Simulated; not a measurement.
# Ni5Ge3: a trial structure relaxed, part 2 of 2

Aim: relax Ni5Ge3 from this start, structure listed in a database for this formula (C2/c, No. 15), and see where it ends.

DFT PBE, scalar-relativistic, plane waves, PAW.

### 4 Relaxing cell and atoms

input.yaml reads:

```yaml
crystal:
  lattice:
    - [5.4296356466, -3.3744589396, 0.0]
    - [5.4296356466, 3.3744589396, 0.0]
    - [-3.2871977541, 0.0, 5.4717329812]
  atoms:
    - { symbol: Ni, position: [0.3286606321, 0.8170574904, 0.6453581385] }
    - { symbol: Ni, position: [0.1829425096, 0.6713393679, 0.8546418615] }
    - { symbol: Ni, position: [0.6713393679, 0.1829425096, 0.3546418615] }
    - { symbol: Ni, position: [0.8170574904, 0.3286606321, 0.1453581385] }
    - { symbol: Ni, position: [0.0, 0.5, 0.0] }
    - { symbol: Ni, position: [0.5, 0.0, 0.5] }
    - { symbol: Ni, position: [0.2607867849, 0.0873824969, 0.0855852479] }
    - { symbol: Ni, position: [0.9126175031, 0.7392132151, 0.4144147521] }
    - { symbol: Ni, position: [0.7392132151, 0.9126175031, 0.9144147521] }
    - { symbol: Ni, position: [0.0873824969, 0.2607867849, 0.5855852479] }
    - { symbol: Ge, position: [0.1043252885, 0.8956747115, 0.25] }
    - { symbol: Ge, position: [0.8956747115, 0.1043252885, 0.75] }
    - { symbol: Ge, position: [0.4152589859, 0.2842581416, 0.952123212] }
    - { symbol: Ge, position: [0.7157418584, 0.5847410141, 0.547876788] }
    - { symbol: Ge, position: [0.5847410141, 0.7157418584, 0.047876788] }
    - { symbol: Ge, position: [0.2842581416, 0.4152589859, 0.452123212] }
basis:
  ecutwfc: 420
kpoints:
  mp_grid: { grid: [8, 8, 8] }
hamiltonian:
  xc: pbe
scf:
  occupations: { method: gaussian, width: 0.1 }
output:
  forces: true
  stress: true
  eigenvalues: true
relax:
  adjacent_minimum: "off"
  f_tol: 0.01
  max_steps: 80
  cell: { stress_tol: 0.05 }
```

Launch:

```console
> dft run input.yaml --threads 8 --pin off --max-ram 20480MiB --backend cpu --events-out ev --progress --plain --runs-dir out
```

What it wrote:

```text
Warning: RAYON_NUM_THREADS=8 ignored (pool sized by the plan → 8); use --threads N
Engine: dft, aarch64-unknown-linux-gnu
Pseudopotentials: kind: paw
Pseudopotential: Ni, paw, valence charge 18, recommended cutoff 420 eV (normal), Ni.paw
Pseudopotential: Ge, paw, valence charge 14, recommended cutoff 420 eV (normal), Ge.paw
Functional definition: PBE
  parameter kappa = 0.804
  parameter beta = 0.06672455060314922
  exchange = pbe_x(kappa = kappa, mu = beta*pi^2/3)
  correlation = pbe_c(beta = beta)
Crystal: 16 atoms, lattice volume = 200.507 Å³
Basis set: ecut = 420 eV, 3907 PW (Γ), exchange–correlation on 90×90×90 points (8 copies of the dense FFT grid, shifted against one another)
Bands: 159, of which v1, the nominal top of the filled ones, is band 132 counted from 1 (131 counted from 0)
Symmetry: 4 space group operations
Space group: C2/c (ITA 15), of the structure as read, at distance tolerance 5.9e-5 Å
k-points: 150 of 512
Non-local potential: Ni, projectors of the file, l = 0: 3, l = 1: 2, l = 2: 3, l = 3: 1
Non-local potential: Ge, projectors of the file, l = 0: 2, l = 1: 2, l = 2: 3, l = 3: 1
PAW form: soft (Blöchl's): semilocal exchange-correlation on the pseudo side does not see the compensation charge
PAW one-centre angular grid: Ni, 590 points (default); XC on 64 Gauss nodes
PAW one-centre angular grid: Ge, 590 points (default); XC on 64 Gauss nodes
Initial density: superposition of atomic densities (neutral atoms: chi_scale 0, normalization atom), corrected by the library's trained network
Initial wavefunctions: pseudopotential atomic-orbital guess
Functional: x = pbe(κ = 0.804, μ = 0.2195149727645171), c = pbe(β = 0.06672455060314922)
SCF iter   1: F=—  HF=-84172.055029 eV  |F-HF|=—  |Δ(HF+E_count)|=         —  Δρ=6.58e-3  dr2=4.17e-2  ethr=1.77e-3  ⟨swp⟩=4.9  Hψ=70448  notcnv=0  defer=1601
preconditioner: auto → Kerker (q_TF=auto, 2.856 Å⁻¹)  [metal: Δε(μ)=0.002 eV  Ē_g=14.892 eV  σ=0.100 eV  W_gap=0.01  n_scr=64 (ndim 8)  ℏωp=35.6 eV  f_vac=0.005  D(μ)=9.95/eV (n_scr^D=94)]
SCF iter   2: F=—  HF=-84172.051164 eV  |F-HF|=—  |Δ(HF+E_count)|=   3.86e-3  Δρ=2.72e-3  dr2=6.56e-3  ethr=1.58e-5  ⟨swp⟩=2.0  Hψ=46964  notcnv=0  defer=1608
SCF iter   3: F=—  HF=-84172.051144 eV  |F-HF|=—  |Δ(HF+E_count)|=   1.97e-5  Δρ=7.90e-4  dr2=9.39e-4  ethr=2.48e-6  ⟨swp⟩=2.3  Hψ=29514  notcnv=0  defer=1608
SCF iter   4: F=—  HF=-84172.051070 eV  |F-HF|=—  |Δ(HF+E_count)|=   7.45e-5  Δρ=2.18e-4  dr2=1.07e-4  ethr=3.56e-7  ⟨swp⟩=2.0  Hψ=27036  notcnv=0  defer=1608
SCF iter   5: F=—  HF=-84172.051061 eV  |F-HF|=—  |Δ(HF+E_count)|=   8.83e-6  Δρ=1.05e-4  dr2=2.22e-5  ethr=4.05e-8  ⟨swp⟩=2.0  Hψ=30351  notcnv=0  defer=1608
SCF iter   6: F=—  HF=-84172.050903 eV  |F-HF|=—  |Δ(HF+E_count)|=   1.59e-4  Δρ=3.14e-5  dr2=1.26e-6  ethr=8.40e-9  ⟨swp⟩=2.1  Hψ=30402  notcnv=0  defer=1608
SCF iter   7: F=—  HF=-84172.050902 eV  |F-HF|=—  |Δ(HF+E_count)|=   1.29e-7  Δρ=9.11e-6  dr2=1.39e-7  ethr=4.78e-10  ⟨swp⟩=2.4  Hψ=35991  notcnv=0  defer=1608
SCF iter   8: F=-84172.050902 eV  HF=-84172.050902 eV  |F-HF|=8.86e-8  |Δ(HF+E_count)|=   2.05e-8  Δρ=5.65e-6  dr2=3.88e-8  ethr=3.79e-11  ⟨swp⟩=8.9  Hψ=112065  notcnv=0
SCF 1 converged in 8 iterations: F = -84172.050902 eV  dr2 = 3.88e-8
relax step   1: F+E_penalty+E_count = -84172.05090233 eV  Δ(F+E_penalty+E_count) = +0.000e0 eV  max|allowed force component| = 2.718e-2 eV/Å  Δτ_max = 0.0000 Å  P = +0.203 GPa  Ω = 200.507 Å³  (8 SCF iters, dr2 threshold 1.00e-7 eV, accepted)
[... 15 lines left out ...]
relax step   2: F+E_penalty+E_count = -84172.05118405 eV  Δ(F+E_penalty+E_count) = -2.817e-4 eV  max|allowed force component| = 1.706e-2 eV/Å  Δτ_max = 0.0019 Å  P = +0.078 GPa  Ω = 200.634 Å³  energy of the carried Pulay correction = -4.716e-5 eV  (6 SCF iters, dr2 threshold 1.37e-7 eV, accepted)
[... 11 lines left out ...]
relax step   3: F+E_penalty+E_count = -84172.05135916 eV  Δ(F+E_penalty+E_count) = -1.751e-4 eV  max|allowed force component| = 3.843e-3 eV/Å  Δτ_max = 0.0038 Å  P = -0.016 GPa  Ω = 200.713 Å³  energy of the carried Pulay correction = -7.614e-5 eV  (6 SCF iters, dr2 threshold 2.37e-8 eV, accepted)
[... 9 lines left out ...]
relax step   4: F+E_penalty+E_count = -84172.05143422 eV  Δ(F+E_penalty+E_count) = -7.506e-5 eV  max|allowed force component| = 3.826e-3 eV/Å  Δτ_max = 0.0000 Å  P = -0.016 GPa  Ω = 200.713 Å³  stress off target by 2.28e-2 GPa  SCF on the basis re-selected at this cell (its energy is not comparable with the rows above)  (6 SCF iters)
basis re-selected at this cell: Δ(F+E_penalty+E_count) = -7.506e-5 eV, ΔP = -0.000 GPa vs the last step (what re-selecting the basis moved, of the pressure what is left beyond the Pulay correction that the steps carried, after the strain that the cell walked since its last selection, with what the two solves' SCF thresholds leave and, on support functions, any second-order correction that the steps lacked; it is no measure of the basis error at this ecutwfc). This SCF's stress stands 2.28e-2 GPa from its target on what of the cell is left free (relax.cell.stress_tol is 5.00e-2 GPa) and its largest allowed force component is 3.83e-3 eV/Å (relax.f_tol is 1.00e-2 eV/Å): within both
SCF converged after 6 iterations
Free energy (F): -84172.051434 eV
Harris-Foulkes:  -84172.051434 eV  (|F-HF|=7.28e-11)
Internal energy: -84172.001061 eV  (E = F + TS)
E sigma→0 (E₀):  -84172.026247 eV
Entropy (-TS):   -0.050374 eV (-3.148 meV/atom)
Fermi energy:    16.489915 eV
--- Per-component energies (eV) ---
  E_band       = -3414.229913
  E_kinetic    = 3520.637255
  E_local      = -49583.716858  (includes V_loc(G=0)·N_el)
  E_nonlocal   = 8907.709070
  E_hartree    = 21218.834989
  E_xc         = -1306.524808
  E_vxc        = -1488.894417  (∫ρ·V_xc dr)
  E_paw        = -28459.049282  (= ΣΔE_a)
  E_vpaw       = -7207.641595  (= ΣTr[D̂ρ^β])
  E_aug_tail   = 0.006857  (compensation charges beyond the density's cutoff)
  E_ewald      = -38469.898283
  E_smearing   = -0.050374  (= −TS)
  E_closure    = 0.000000  (closes the sum)
  Σ components = -84172.051434   (vs F -84172.051434, Δ=0.00e0)
--- Forces (eV/Å), atoms counted from 1 ---
  atom   1  Ni     0.00120063    -0.00177325     0.00267430
  atom   2  Ni    -0.00120063    -0.00177325    -0.00267430
  atom   3  Ni    -0.00120063     0.00177325    -0.00267430
  atom   4  Ni     0.00120063     0.00177325     0.00267430
  atom   5  Ni     0.00000000     0.00000000     0.00000000
  atom   6  Ni     0.00000000     0.00000000     0.00000000
  atom   7  Ni    -0.00382638     0.00072713     0.00048429
  atom   8  Ni     0.00382638     0.00072713    -0.00048429
  atom   9  Ni     0.00382638    -0.00072713    -0.00048429
  atom  10  Ni    -0.00382638    -0.00072713     0.00048429
  atom  11  Ge    -0.00000000    -0.00109988     0.00000000
  atom  12  Ge     0.00000000     0.00109988    -0.00000000
  atom  13  Ge    -0.00281923    -0.00035532     0.00146527
  atom  14  Ge     0.00281923    -0.00035532    -0.00146527
  atom  15  Ge     0.00281923     0.00035532    -0.00146527
  atom  16  Ge    -0.00281923     0.00035532     0.00146527
  max |Σ_I F_I| component: 0.00e0 eV/Å
--- Stress (GPa, compression-positive) ---
       -0.022059       0.000000       0.001519
        0.000000      -0.006973       0.000000
        0.001519       0.000000      -0.019787
  P = ⅓ Tr σ = -0.0163 GPa (-0.163 kbar)
--- Band table (eV; the first three rows and the last of 150) ---
  k-point 0: bands = ["-86.8082", "-86.8075", "-86.8075", "-86.8074", "-86.7449", "-86.7445", "-86.7407", "-86.7406", "-86.6460", "-86.6458", "-47.3084", "-47.3062", "-47.3037", "-47.3016", "-47.2560", "-47.2537", "-47.2500", "-47.2471", "-47.2295", "-47.2220", "-47.1910", "-47.1831", "-47.1558", "-47.1548", "-47.1526", "-47.1514", "-47.1491", "-47.1470", "-47.1407", "-47.1292", "-47.1271", "-47.1259", "-47.1166", "-47.1143", "-47.1072", "-47.1059", "-47.0972", "-47.0923", "-46.9285", "-46.9268", "-8.2861", "-8.2830", "-8.2829", "-8.2798", "-8.2740", "-8.2695", "-8.2667", "-8.2650", "-8.2585", "-8.2543", "-8.2537", "-8.2488", "-8.2458", "-8.2412", "-8.2365", "-8.2332", "-8.2311", "-8.2305", "-8.2256", "-8.2246", "-8.2220", "-8.2210", "-8.2103", "-8.2082", "-8.2068", "-8.2046", "-8.1972", "-8.1955", "-8.1873", "-8.1857", "3.9075", "7.2336", "7.2694", "7.2776", "7.3235", "8.0635", "10.4973", "10.4986", "10.5603", "10.7909", "10.7955", "10.9828", "11.0461", "11.9323", "12.2055", "12.2093", "12.2785", "12.8996", "12.9153", "13.0828", "13.2826", "13.3617", "13.4276", "13.4773", "13.4800", "13.6014", "13.6239", "13.6445", "13.9322", "13.9479", "13.9519", "13.9591", "14.1142", "14.1583", "14.1632", "14.2481", "14.4609", "14.5386", "14.5791", "14.8995", "14.9007", "14.9405", "14.9455", "14.9471", "14.9949", "15.0342", "15.0348", "15.1436", "15.1603", "15.1999", "15.2153", "15.3035", "15.3339", "15.3682", "15.3749", "15.4015", "15.4478", "15.4615", "15.6608", "15.8902", "16.2233", "16.2377", "16.3529", "16.3847", "16.5802", "19.0527", "19.2250", "19.3006", "19.4258", "19.6048", "19.9333", "20.0711", "20.0733", "20.5860", "21.2553", "21.4319", "21.7827", "22.1095", "23.1402", "23.1536", "24.5419", "24.6441", "24.8180", "24.8186", "24.8874", "24.9548", "25.2731", "25.4331", "25.5199"]
[... 3 lines left out ...]
--- Relaxed structure (3 steps of the walk, 3 accepted, 1 SCFs on fresh bases) ---
  F+E_penalty+E_count = -84172.05143422 eV   max|allowed force component| = 3.826e-3 eV/Å   (the final SCF, on the basis selected at the relaxed cell)
  cell:  # Å, volume = 200.7128 Å³
    - [5.432142120886461, -3.37532827753449, -7.772196115905546e-6]
    - [5.432142120886461, 3.37532827753449, -7.77219611590597e-6]
    - [-3.2887230505592884, -3.430541099528965e-19, 5.473413294145612]
  atoms:
    - { symbol: Ni, position: [0.3286947929152355, 0.8173047760863598, 0.6457684829586698] }
    - { symbol: Ni, position: [0.1826952239136402, 0.6713052070847644, 0.8542315170413304] }
    - { symbol: Ni, position: [0.6713052070847644, 0.18269522391364024, 0.3542315170413304] }
    - { symbol: Ni, position: [0.8173047760863597, 0.32869479291523557, 0.1457684829586698] }
    - { symbol: Ni, position: [3.740224856345093e-17, 0.5000000000000001, 4.9763185651190145e-21] }
    - { symbol: Ni, position: [0.5, 0.0, 0.5000000000000001] }
    - { symbol: Ni, position: [0.26054438307321004, 0.08734431422127703, 0.08550544105984642] }
    - { symbol: Ni, position: [0.9126556857787231, 0.7394556169267903, 0.4144945589401537] }
    - { symbol: Ni, position: [0.7394556169267903, 0.9126556857787231, 0.9144945589401536] }
    - { symbol: Ni, position: [0.08734431422127702, 0.26054438307321, 0.5855054410598466] }
    - { symbol: Ge, position: [0.10517015718159194, 0.894829842818408, 0.25000000000000006] }
    - { symbol: Ge, position: [0.8948298428184079, 0.1051701571815919, 0.7500000000000001] }
    - { symbol: Ge, position: [0.41527281211544353, 0.2846533537533086, 0.9527070017715872] }
    - { symbol: Ge, position: [0.7153466462466915, 0.5847271878845566, 0.547292998228413] }
    - { symbol: Ge, position: [0.5847271878845565, 0.7153466462466914, 0.04729299822841306] }
    - { symbol: Ge, position: [0.2846533537533086, 0.4152728121154434, 0.45270700177158696] }
```

It took 3.6 min on 8 threads of Arm Neoverse V1, shared host; peak memory 3.9 GiB.

Relaxation path:

| step | energy from step 1 (eV/cell) | largest force component (eV/Å) | pressure (GPa) | volume (Å³) |
| --- | --- | --- | --- | --- |
| 1 | 0.0000 | 0.0272 | 0.20 | 200.51 |
| 2 | -0.0003 | 0.0171 | 0.08 | 200.63 |
| 3 | -0.0005 | 0.0038 | -0.02 | 200.71 |
| 4 | -0.0005 | 0.0038 | -0.02 | 200.71 |

Step 1 is the start. Step 4 repeats the geometry before it on a plane-wave basis chosen anew for that cell, so its energy need not be comparable with the rows above.

Lengths and angles in the start's conventional setting:

|  | before | after | change |
| --- | --- | --- | --- |
| a (Å) | 10.859 | 10.864 | 0.0 % |
| b (Å) | 6.749 | 6.751 | 0.0 % |
| c (Å) | 6.383 | 6.385 | 0.0 % |
| volume (Å³/atom) | 12.53 | 12.54 | +0.1 % |
| shortest distance (Å) | 2.360 | 2.363 | +0.1 % |
| space group (0.01 Å) | C2/c | C2/c | same |

The run keeps the 4 symmetry operations of the start, so it could not have lowered the symmetry.

### 5 Changed: hubbard.sites [{species: Ni, l: d, u_eff: 8.0}], hubbard.double_counting fll, chi_scale 0.0

input.yaml reads:

```yaml
crystal:
  lattice:
    - [5.4321421209, -3.3753282775, -7.7722e-06]
    - [5.4321421209, 3.3753282775, -7.7722e-06]
    - [-3.2887230506, 0.0, 5.4734132941]
  atoms:
    - { symbol: Ni, position: [0.3286947929, 0.8173047761, 0.645768483] }
    - { symbol: Ni, position: [0.1826952239, 0.6713052071, 0.854231517] }
    - { symbol: Ni, position: [0.6713052071, 0.1826952239, 0.354231517] }
    - { symbol: Ni, position: [0.8173047761, 0.3286947929, 0.145768483] }
    - { symbol: Ni, position: [0.0, 0.5, 0.0] }
    - { symbol: Ni, position: [0.5, 0.0, 0.5] }
    - { symbol: Ni, position: [0.2605443831, 0.0873443142, 0.0855054411] }
    - { symbol: Ni, position: [0.9126556858, 0.7394556169, 0.4144945589] }
    - { symbol: Ni, position: [0.7394556169, 0.9126556858, 0.9144945589] }
    - { symbol: Ni, position: [0.0873443142, 0.2605443831, 0.5855054411] }
    - { symbol: Ge, position: [0.1051701572, 0.8948298428, 0.25] }
    - { symbol: Ge, position: [0.8948298428, 0.1051701572, 0.75] }
    - { symbol: Ge, position: [0.4152728121, 0.2846533538, 0.9527070018] }
    - { symbol: Ge, position: [0.7153466462, 0.5847271879, 0.5472929982] }
    - { symbol: Ge, position: [0.5847271879, 0.7153466462, 0.0472929982] }
    - { symbol: Ge, position: [0.2846533538, 0.4152728121, 0.4527070018] }
basis:
  ecutwfc: 420
kpoints:
  mp_grid: { grid: [8, 8, 8] }
hamiltonian:
  xc: pbe
  hubbard: { sites: [{ species: Ni, l: d, u_eff: 8.0 }], double_counting: fll }
scf:
  occupations: { method: gaussian, width: 0.1 }
  initial_density: { chi_scale: 0.0 }
output:
  forces: true
  eigenvalues: true
  stress: true
```

Launch:

```console
> dft run input.yaml --threads 8 --pin off --max-ram 20480MiB --backend cpu --events-out ev --progress --plain --runs-dir out
```

What it wrote, shortened:

```text
Warning: RAYON_NUM_THREADS=8 ignored (pool sized by the plan → 8); use --threads N
Ni: projections on atomic orbitals take those of the free atom [Ne] 3s2 3p6 3d8 4s2, of charge +0.00 (hamiltonian.pseudopotentials.projection_atoms); the dataset's partial waves leave at most 1.6e-6 of an orbital's norm unspanned inside its sphere
Ge: projections on atomic orbitals take those of the free atom [Ar] 3d10 4s2 4p2, of charge +0.00 (hamiltonian.pseudopotentials.projection_atoms); the dataset's partial waves leave at most 1.2e-6 of an orbital's norm unspanned inside its sphere
[...]
Pseudopotentials: kind: paw
Pseudopotential: Ni, paw, valence charge 18, recommended cutoff 420 eV (normal), Ni.paw
Pseudopotential: Ge, paw, valence charge 14, recommended cutoff 420 eV (normal), Ge.paw
Functional definition: PBE
[...]
Crystal: 16 atoms, lattice volume = 200.713 Å³
[...]
SCF converged after 16 iterations
Free energy (F): -84137.081805 eV
[...]
E sigma→0 (E₀):  -84137.068428 eV
Entropy (-TS):   -0.026753 eV (-1.672 meV/atom)
Fermi energy:    15.539567 eV
[...]
--- Forces (eV/Å), atoms counted from 1 ---
  atom   1  Ni    -0.02488357    -0.12762228    -0.04752962
  atom   2  Ni     0.02488357    -0.12762228     0.04752962
  atom   3  Ni     0.02488357     0.12762228     0.04752962
  atom   4  Ni    -0.02488357     0.12762228    -0.04752962
  atom   5  Ni     0.00000000     0.00000000    -0.00000000
  atom   6  Ni     0.00000000     0.00000000     0.00000000
  atom   7  Ni     0.00110896     0.00691738    -0.01246631
  atom   8  Ni    -0.00110896     0.00691738     0.01246631
[...]
--- Stress (GPa, compression-positive) ---
        0.295842       0.000000      -0.466735
        0.000000      -1.389567       0.000000
       -0.466735       0.000000      -1.359603
  P = ⅓ Tr σ = -0.8178 GPa (-8.178 kbar)
--- Band table (eV; the first three rows and the last of 150) ---
[...]
Occupation matrices written to <dir>
```

Wall time 1.7 min (8 threads of Arm Neoverse V1, shared host); peak memory 5.8 GiB.

| run | ending | energy change | pressure (GPa) | gap (eV) | force (eV/Å) | cycles | time |
| --- | --- | --- | --- | --- | --- | --- | --- |
| step 4 | converged | 0 | 0.0 | 0.00 | 0.00 | - | 3.6 min |
| variant | converged | +2.19 eV/atom (U changed: no physical gain or loss) | -0.8 | 0.00 | 0.14 | 16 | 1.7 min |

Changing the Hubbard U and start moves the energy by +2.19 eV/atom, and the pressure goes from 0.0 to -0.8 GPa and the largest force goes from 0.00 to 0.14 eV/Å. The U term adds an energy of its own, so the shift says nothing about which run is better.

### 6 Results

The summary covers parts 1 to 2. Changes of volume or cell count from the first structure of part 1.

Formation energies count from the elements, computed with the same settings in runs not shown here.

| quantity | value |
| --- | --- |
| cell (conventional) | a = 10.864 Å, b = 6.751 Å, c = 6.385 Å, α = 90.00°, β = 121.00°, γ = 90.00° |
| space group | C2/c (No. 15) |
| volume | 12.54 Å³/atom |
| gap on the mesh | none (metal) |
| formation energy from the elements | -0.308 eV/atom |

**Reading.** The space group stayed C2/c, and from the first guess the volume went from 12.10 to 12.54 Å³/atom. With -0.31 eV/atom it lies under the elements, which doesn't yet make it stable against other compounds of them. A spin-polarised run here lost its starting moments, which speaks against magnetism, though one start doesn't rule it out.
